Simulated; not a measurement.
**Nudged elastic band run: HW4C4**

Input file:

```yaml
crystal:
  lattice:
    - [5.7964, 0.0, 0.0]
    - [0.0, 5.6628, 0.0]
    - [0.0, 0.0, 15.183191]
  atoms:
    - { symbol: W, position: [0.0, 0.0, 0.0658623] }
    - { symbol: C, position: [-0.00016103, 0.25000091, 0.16563555] }
    - { symbol: W, position: [0.25517485, -0.0008776, 0.2278024] }
    - { symbol: C, position: [-0.00013942, 0.24999831, 0.27383107] }
    - { symbol: W, position: [0.0, 0.5, 0.0658623] }
    - { symbol: C, position: [-5.813e-05, 0.75000241, 0.17067103] }
    - { symbol: W, position: [0.25520008, 0.50088092, 0.22780794] }
    - { symbol: C, position: [0.37273084, 0.74997344, 0.33007921] }
    - { symbol: W, position: [0.5, 0.0, 0.0658623] }
    - { symbol: C, position: [0.49989078, 0.24999893, 0.16682713] }
    - { symbol: W, position: [0.74457693, -0.00089774, 0.22778844] }
    - { symbol: C, position: [0.49987216, 0.24999601, 0.27334383] }
    - { symbol: W, position: [0.5, 0.5, 0.0658623] }
    - { symbol: C, position: [0.49992973, 0.75000008, 0.16421446] }
    - { symbol: W, position: [0.74460354, 0.50090581, 0.22778758] }
    - { symbol: C, position: [0.62752195, 0.74999719, 0.33013774] }
    - { symbol: H, position: [0.28638902, 0.74999066, 0.3945333] }
    - { symbol: H, position: [0.71381815, 0.75001623, 0.39458773] }
basis:
  ecutwfc: 420.0
kpoints:
  mp_grid: { grid: [4, 4, 1] }
hamiltonian:
  xc: pbe
  dispersion: d3bj
  pseudopotentials: { kind: paw, paw: { folder: soft_1 } }
scf:
  occupations: { method: fermi_dirac, width: 0.1 }
  lower_state_search: "off"
neb:
  images: 5
  f_tol: 0.05
  initial_path: idpp
  max_iterations: 55
  optimiser: lbfgs
  constraints: [{ sites: [0, 4, 8, 12] }]
  final_atoms:
    - { symbol: W, position: [0.0, 0.0, 0.06586231] }
    - { symbol: C, position: [0.00259394, 0.24988718, 0.1651048] }
    - { symbol: W, position: [0.24994309, -0.00056586, 0.22612153] }
    - { symbol: C, position: [0.50166686, 0.25016856, 0.27038429] }
    - { symbol: W, position: [0.0, 0.5, 0.06586231] }
    - { symbol: C, position: [0.00094575, 0.74996901, 0.16646166] }
    - { symbol: W, position: [0.24994395, 0.50066519, 0.22611014] }
    - { symbol: C, position: [0.2499352, 0.75005842, 0.33152346] }
    - { symbol: W, position: [0.5, 0.0, 0.06586231] }
    - { symbol: C, position: [0.49742416, 0.24988872, 0.16504987] }
    - { symbol: W, position: [0.75007276, -0.00654895, 0.23867583] }
    - { symbol: C, position: [0.99840075, 0.25016931, 0.2705629] }
    - { symbol: W, position: [0.5, 0.5, 0.06586231] }
    - { symbol: C, position: [0.49898497, 0.74996239, 0.16649411] }
    - { symbol: W, position: [0.75008567, 0.50770846, 0.23892647] }
    - { symbol: C, position: [0.74989308, 0.75044993, 0.32840858] }
    - { symbol: H, position: [0.4084401, 0.75003604, 0.37132841] }
    - { symbol: H, position: [0.09201385, 0.74992356, 0.37158803] }
  order_check: true
```

Run as:

```bash
$ dft run input.yaml --threads 4 --pin off --max-ram 10240MiB --backend cpu --events-out ev --progress --plain --runs-dir out
```

Output, in part (warnings, iteration lines):

```
NEB end point (image 0): max|allowed force component| = 1.795e-2 eV/Å (the criterion of neb.relax_end_points is 1.000e-2)
NEB end point (image 6): max|allowed force component| = 1.520e-2 eV/Å (the criterion of neb.relax_end_points is 1.000e-2)
WARN: dispersion: an atom stands within reach of a switch of its C6 between two reference coordination numbers of its element: through that C6 alone, e_disp changes by 0.025 eV or more while the distances to its neighbours run over a stretch of 0.05 Å that contains this geometry (sites counted from …
NEB iter   1: max|band force component| = 3.935e0 eV/Å  barrier→ = 11.4159 eV  barrier← = 9.7666 eV  Δτ_max = 0.0709 Å  (76 SCF iters)
NEB iter   2: max|band force component| = 3.258e0 eV/Å  barrier→ = 10.6437 eV  barrier← = 8.9944 eV  Δτ_max = 0.2000 Å  (39 SCF iters)
NEB iter   3: max|band force component| = 4.025e0 eV/Å  barrier→ = 8.3145 eV  barrier← = 6.6651 eV  Δτ_max = 0.0712 Å  (44 SCF iters)
NEB iter   4: max|band force component| = 3.715e0 eV/Å  barrier→ = 7.6155 eV  barrier← = 5.9662 eV  Δτ_max = 0.2000 Å  (38 SCF iters)
NEB iter   5: max|band force component| = 3.069e0 eV/Å  barrier→ = 6.6078 eV  barrier← = 4.9585 eV  Δτ_max = 0.2000 Å  (41 SCF iters)
NEB iter   6: max|band force component| = 3.677e0 eV/Å  barrier→ = 6.1161 eV  barrier← = 4.4668 eV  Δτ_max = 0.0624 Å  (40 SCF iters)
NEB iter   7: max|band force component| = 2.286e0 eV/Å  barrier→ = 5.9657 eV  barrier← = 4.3164 eV  Δτ_max = 0.1758 Å  (36 SCF iters)
NEB iter   8: max|band force component| = 1.442e1 eV/Å  barrier→ = 5.4503 eV  barrier← = 3.8010 eV  Δτ_max = 0.2000 Å  (41 SCF iters)
[... lines left out ...]
NEB iter  55: max|band force component| = 1.102e0 eV/Å  barrier→ = 1.8136 eV  barrier← = 0.1643 eV  Δτ_max = 0.0280 Å  (27 SCF iters)
Error: NEB band did not converge after 55 iterations: max|band force component| = 1.10e0 eV/Å (threshold 5.0e-2); raise `neb.max_iterations` in a new run, which can start from the last band evaluated (`neb.initial_path`, with `crystal.atoms` and `neb.final_atoms` set to its first and last images), …
```

It did not converge within its limit. The band didn't meet its force threshold, so its energies are provisional: the largest band force was still 1.10 eV/Å, and over the last iterations the top moved between 1.81 and 1.84 eV. Neighbouring images lie up to 2.0 Å apart, so the band is torn or far too coarse. Inner images lie below an end point, which means an intermediate or an end that isn't the lowest structure nearby. Limits of this set-up: coarse k mesh, thin slab, slab without dipole correction, a typed lattice constant that wasn't relaxed here.

Final band (atoms are numbered from 1 in the order of the input):

```tsv
image	path coordinate (Å)	energy (eV)	C2–C4 (Å)	C8–C16 (Å)	C10–C12 (Å)
0	0.00	0.00	1.64	1.48	1.62
1	1.98	0.03	1.84	1.44	2.86
2	3.80	0.48	2.15	1.40	2.97
3	5.56	-0.10	2.57	1.40	3.49
4	7.24	1.81	2.88	1.40	3.25
5	8.98	1.29	3.29	1.50	3.28
6	10.76	1.65	3.31	2.90	3.31
```

The run took 46 min on 4 threads of AMD EPYC 7B13 (Zen 3), on a shared host, peak memory 3.3 GiB.
